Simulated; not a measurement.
**Ac: how much relativity matters**

What happens to Ac at a fixed cell under these changes: no relativity; spin-orbit coupling on; inner shells corrected to Dirac's equation?

Computed with an electronic-structure code (DFT, at the level named in each step, unless a step's input says otherwise).

2 further runs of the same task are left out: 2 that didn't finish.

**1. The system as given**

Symmetry: Fm-3m, No. 225, cubic system. Conventional cell: a = 5.311 Å, b = 5.311 Å, c = 5.311 Å, α = 90.00°, β = 90.00°, γ = 90.00°. Around Ac (site symmetry m-3m) lie 12 Ac at 3.76 Å.

As a file:

```cif
data_structure
_symmetry_space_group_name_H-M 'Fm-3m'
_symmetry_Int_Tables_number 225
_cell_length_a 5.3110
_cell_length_b 5.3110
_cell_length_c 5.3110
_cell_angle_alpha 90.000
_cell_angle_beta 90.000
_cell_angle_gamma 90.000
_cell_volume 149.81
loop_
_atom_site_label
_atom_site_type_symbol
_atom_site_symmetry_multiplicity
_atom_site_Wyckoff_symbol
_atom_site_fract_x
_atom_site_fract_y
_atom_site_fract_z
_atom_site_occupancy
Ac1 Ac 4 a 0.00000 0.00000 0.00000 1
```

The file gives the conventional cell by its symmetry; the runs use the cell typed in the input.

The cell comes from a crystallographic database entry that wasn't checked; take it as a given geometry, which may be far from equilibrium.

**2. No relativity, LAPW**

Input file input.yaml:

```yaml
crystal:
  lattice:
    - [0.0, 2.6555, 2.6555]
    - [2.6555, 0.0, 2.6555]
    - [2.6555, 2.6555, 0.0]
  atoms:
    - { symbol: Ac, position: [0.0, 0.0, 0.0] }
kpoints:
  mp_grid: { grid: [11, 11, 11] }
  band_path:
    path:
      - [0.0, 0.0, 0.0]
      - [0.5, 0.0, 0.5]
      - [0.625, 0.25, 0.625]
      - [0.375, 0.375, 0.75]
      - [0.0, 0.0, 0.0]
      - [0.5, 0.5, 0.5]
      - [0.5, 0.25, 0.75]
      - [0.5, 0.0, 0.5]
    npoints: 5
scf:
  occupations: { method: fermi_dirac, width: 0.05 }
hamiltonian:
  xc: pbe
  pseudopotentials:
    kind: all_electron
    lapw: { basis_error: 0.001 }
    relativity: none
output:
  forces: true
  stress: true
  eigenvalues: true
```

Run with:

```sh
dft run input.yaml --threads 1 --pin off --max-ram 2048MiB --backend cpu --events-out ev --progress --plain --runs-dir out
```

Output, cut to the lines that bear on the results:

```text
LAPW: plane waves up to 5.477 Å⁻¹, error target 1.0e-3 eV per atom; Ac in spheres of 1.878 Å, 29 of its electrons in bands, Dirac shells []
[...]
Pseudopotentials: kind: all_electron
Pseudopotential: Ac, LAPW, valence charge 29, Schrödinger's equation, point nucleus
Functional definition: PBE
[...]
Crystal: 1 atoms, lattice volume = 37.451 Å³
Basis set: ecut = 114.28959228277283 eV, 113 PW (Γ), exchange–correlation at level 2
Bands: 19, of which v1, the nominal top of the filled ones, is band 15 counted from 1 (14 counted from 0)
Symmetry: 48 space group operations
Space group: Fm-3m (ITA 225), of the structure as read, at distance tolerance 3.3e-5 Å
k-points: 56 of 1331
[...]
SCF iter   1: F=—  HF=-645626.299682 eV  |F-HF|=—  |Δ(HF+E_count)|=         —  Δρ=4.67e-3  dr2=1.05e-2  ethr=3.60e-5  ⟨swp⟩=3.7  Hψ=7281  notcnv=0
[...]
the basis was enlarged: its passes take 272.5 KiB over the memory plan, 1 of 1 planned eigensolver slots
[...]
SCF iter   8: F=-645626.309574 eV  HF=-645626.309574 eV  |F-HF|=7.80e-9  |Δ(HF+E_count)|=   6.83e-8  Δρ=9.80e-6  dr2=5.11e-8  ethr=1.33e-9  ⟨swp⟩=2.4  Hψ=3432  notcnv=0
[...]
NSCF: frozen V_eff on 36 k-points
SCF converged after 8 iterations
Free energy (F): -645626.309574 eV
[...]
E sigma→0 (E₀):  -645626.299091 eV
Entropy (-TS):   -0.020967 eV (-20.967 meV/atom)
Fermi energy:    18.175616 eV
[...]
--- Forces (eV/Å), atoms counted from 1 ---
  atom   1  Ac     0.00000000    -0.00000000    -0.00000000
[...]
--- Stress (GPa, compression-positive) ---
       -5.439669      -0.000000       0.000000
       -0.000000      -5.439669      -0.000000
        0.000000      -0.000000      -5.439669
  P = ⅓ Tr σ = -5.4397 GPa (-54.397 kbar)
--- Band table (eV; the first three rows and the last of 56) ---
  k-point 0: bands = ["-183.8735", "-138.9304", "-138.9304", "-138.9304", "-61.5073", "-61.5073", "-61.4970", "-61.4970", "-61.4970", "-7.6657", "5.9163", "5.9163", "5.9163", "17.1669", "18.5759", "19.4958", "19.4958", "19.4958", "19.5926"]
[...]
```

Run time: 5.3 s. Hardware: 1 thread of Intel Xeon Platinum 8488C (Sapphire Rapids), shared host; peak memory 0.29 GiB.

Result: pressure -5.44 GPa; no gap.

**3. Spin-orbit coupling on, LAPW**

input.yaml: that of step 2 with these lines changed.

```diff
@@ -24,6 +24,3 @@
   xc: pbe
-  pseudopotentials:
-    kind: all_electron
-    lapw: { basis_error: 0.001 }
-    relativity: none
+  pseudopotentials: { kind: all_electron, lapw: { basis_error: 0.001 } }
 output:
@@ -32 +29,4 @@
   eigenvalues: true
+magnetization:
+  noncollinear: true
+  spin_orbit: true
```

Run with:

```sh
dft run input.yaml --threads 1 --pin off --max-ram 2048MiB --backend cpu --events-out ev --progress --plain --runs-dir out
```

Output, cut to the lines that bear on the results:

```text
LAPW: plane waves up to 5.516 Å⁻¹, error target 1.0e-3 eV per atom; Dirac's equation on spinors; Ac in spheres of 1.878 Å, 27 of its electrons in bands
[...]
Pseudopotentials: kind: all_electron
Pseudopotential: Ac, LAPW, valence charge 27, Dirac's equation, gaussian nucleus
Functional definition: PBE
[...]
non-collinear run that drives no moment, with spin-orbit: no starting moment large enough to seed its density (crystal.atoms[].spin), no starting occupations that ask for one, no magnetisation constraint and no magnetic field, so the semilocal B_xc is pinned to zero
Crystal: 1 atoms, lattice volume = 37.451 Å³
Basis set: ecut = 115.90557771289878 eV, 113 PW (Γ), exchange–correlation at level 2
Bands: 36, of which v1, the nominal top of the filled ones, is band 27 counted from 1 (26 counted from 0)
Symmetry: 48 space group operations + 48 with time reversal
[...]
SCF iter   8: F=-701338.830568 eV  HF=-701338.830568 eV  |F-HF|=2.10e-9  |Δ(HF+E_count)|=   4.42e-9  Δρ=4.49e-6  dr2=1.16e-8  dr2_m=0.00e0 (ungated)  ethr=8.27e-10  |M|=0.00e0 ∫|m|=0.00e0 μB  ⟨swp⟩=2.5  Hψ=6526  notcnv=0
[...]
NSCF: frozen V_eff on 36 k-points
SCF converged after 8 iterations
Magnetization: |M| = 0.0000 μB,  M = (+0.0000, +0.0000, +0.0000) μB
Absolute magnetization: 0.0000 μB (∫|m|)
  site 0: m = (+0.0000, +0.0000, +0.0000) μB, |m| = 0.0000 μB  (R = 1.88 Å)
Free energy (F): -701338.830568 eV
[...]
E sigma→0 (E₀):  -701338.822993 eV
Entropy (-TS):   -0.015150 eV (-15.150 meV/atom)
Fermi energy:    17.954281 eV
[...]
--- Forces (eV/Å), atoms counted from 1 ---
  atom   1  Ac    -0.00000000    -0.00000000     0.00000000
[...]
--- Stress (GPa, compression-positive) ---
        6.488674      -0.000000       0.000000
       -0.000000       6.488674      -0.000000
        0.000000      -0.000000       6.488674
  P = ⅓ Tr σ = 6.4887 GPa (64.887 kbar)
--- Band table (eV; the first three rows and the last of 56) ---
[...]
```

Wall time 41 s (1 thread of Intel Xeon Platinum 8488C (Sapphire Rapids), shared host); peak memory 0.47 GiB.

In short: pressure 6.49 GPa; no gap.

At the corners of the path (eV, zero at the Fermi level):

```
point  band 25  band 26  band 27  band 28  band 29  band 30  band 31
    Γ    -4.21    -4.21     1.63     1.63     1.63     1.63     1.96
    X    -2.48    -2.48    -1.68    -1.68     3.53     3.53     4.65
    U    -1.70    -1.70    -0.26    -0.26     2.24     2.24     3.51
    K    -1.70    -1.70    -0.26    -0.26     2.24     2.24     3.51
    Γ    -4.21    -4.21     1.63     1.63     1.63     1.63     1.96
    L    -2.32    -2.32     1.28     1.28     1.62     1.62     2.27
    W    -0.97    -0.97     0.52     0.52     0.92     0.92     1.80
    X    -2.48    -2.48    -1.68    -1.68     3.53     3.53     4.65
```

**4. Inner shells corrected to Dirac's equation, LAPW**

Input file input.yaml:

```yaml
crystal:
  lattice:
    - [0.0, 2.6555, 2.6555]
    - [2.6555, 0.0, 2.6555]
    - [2.6555, 2.6555, 0.0]
  atoms:
    - { symbol: Ac, position: [0.0, 0.0, 0.0] }
kpoints:
  mp_grid: { grid: [11, 11, 11] }
scf:
  occupations: { method: fermi_dirac, width: 0.05 }
hamiltonian:
  xc: pbe
  pseudopotentials:
    kind: all_electron
    lapw: { basis_error: 0.001 }
    dirac_shells: { Ac: ["4p", "4d"] }
output:
  forces: true
  stress: true
  eigenvalues: true
```

Run with:

```sh
dft run input.yaml --threads 1 --pin off --max-ram 2048MiB --backend cpu --events-out ev --progress --plain --runs-dir out
```

Output, cut to the lines that bear on the results:

```text
LAPW: plane waves up to 5.512 Å⁻¹, error target 1.0e-3 eV per atom; small_component_spin mean_spin; Ac in spheres of 1.878 Å, 27 of its electrons in bands, Dirac shells [2p, 3p, 4p, 3d, 4d]
[...]
Pseudopotentials: kind: all_electron
Pseudopotential: Ac, LAPW, valence charge 27, Koelling and Harmon's equation with Dirac's for 2p 3p 4p 3d 4d, gaussian nucleus
Functional definition: PBE
[...]
Crystal: 1 atoms, lattice volume = 37.451 Å³
Basis set: ecut = 115.77036407944962 eV, 113 PW (Γ), exchange–correlation at level 2
Bands: 18, of which v1, the nominal top of the filled ones, is band 14 counted from 1 (13 counted from 0)
Symmetry: 48 space group operations
Space group: Fm-3m (ITA 225), of the structure as read, at distance tolerance 3.3e-5 Å
k-points: 56 of 1331
[...]
SCF iter   1: F=—  HF=-701310.100790 eV  |F-HF|=—  |Δ(HF+E_count)|=         —  Δρ=4.91e-3  dr2=8.81e-3  ethr=3.22e-5  ⟨swp⟩=3.7  Hψ=7175  notcnv=0
[...]
SCF iter   8: F=-701310.072411 eV  HF=-701310.072411 eV  |F-HF|=1.40e-9  |Δ(HF+E_count)|=   5.24e-9  Δρ=4.18e-6  dr2=1.01e-8  ethr=7.37e-10  ⟨swp⟩=2.4  Hψ=3261  notcnv=0
[...]
SCF converged after 8 iterations
Free energy (F): -701310.072411 eV
[...]
E sigma→0 (E₀):  -701310.064210 eV
Entropy (-TS):   -0.016403 eV (-16.403 meV/atom)
Fermi energy:    18.013332 eV
[...]
--- Forces (eV/Å), atoms counted from 1 ---
  atom   1  Ac     0.00000000    -0.00000000     0.00000000
[...]
--- Stress (GPa, compression-positive) ---
        6.399819       0.000000       0.000000
        0.000000       6.399819      -0.000000
        0.000000      -0.000000       6.399819
  P = ⅓ Tr σ = 6.3998 GPa (63.998 kbar)
--- Band table (eV; the first three rows and the last of 56) ---
  k-point 0: bands = ["-151.1896", "-151.1896", "-151.1896", "-56.4898", "-56.4898", "-56.4855", "-56.4855", "-56.4855", "-17.2528", "3.9269", "3.9269", "3.9269", "13.7452", "19.7023", "19.7023", "19.7023", "20.4079", "22.1136"]
[...]
```

Wall time 4.2 s (1 thread of Intel Xeon Platinum 8488C (Sapphire Rapids), shared host); peak memory 0.29 GiB.

This run gives: pressure 6.40 GPa; no gap.

**5. Side by side**

| run | pressure (GPa) | SCF cycles, all passes |
| --- | --- | --- |
| no relativity, LAPW | -5.44 | 8 |
| spin-orbit coupling on, LAPW | 6.49 | 8 |
| inner shells corrected to Dirac's equation, LAPW | 6.40 | 8 |

**6. Summary of results**

| quantity | value |
| --- | --- |
| pressure, no relativity, LAPW | -5.44 GPa |
| pressure, spin-orbit coupling on, LAPW | 6.49 GPa |
| pressure, inner shells corrected to Dirac's equation, LAPW | 6.40 GPa |

Going from no relativity to the scalar-relativistic run with inner shells corrected to Dirac's equation moves the pressure by +11.84 GPa; the heaviest element has Z = 89. From that run, spin-orbit coupling moves the pressure by +0.09 GPa.
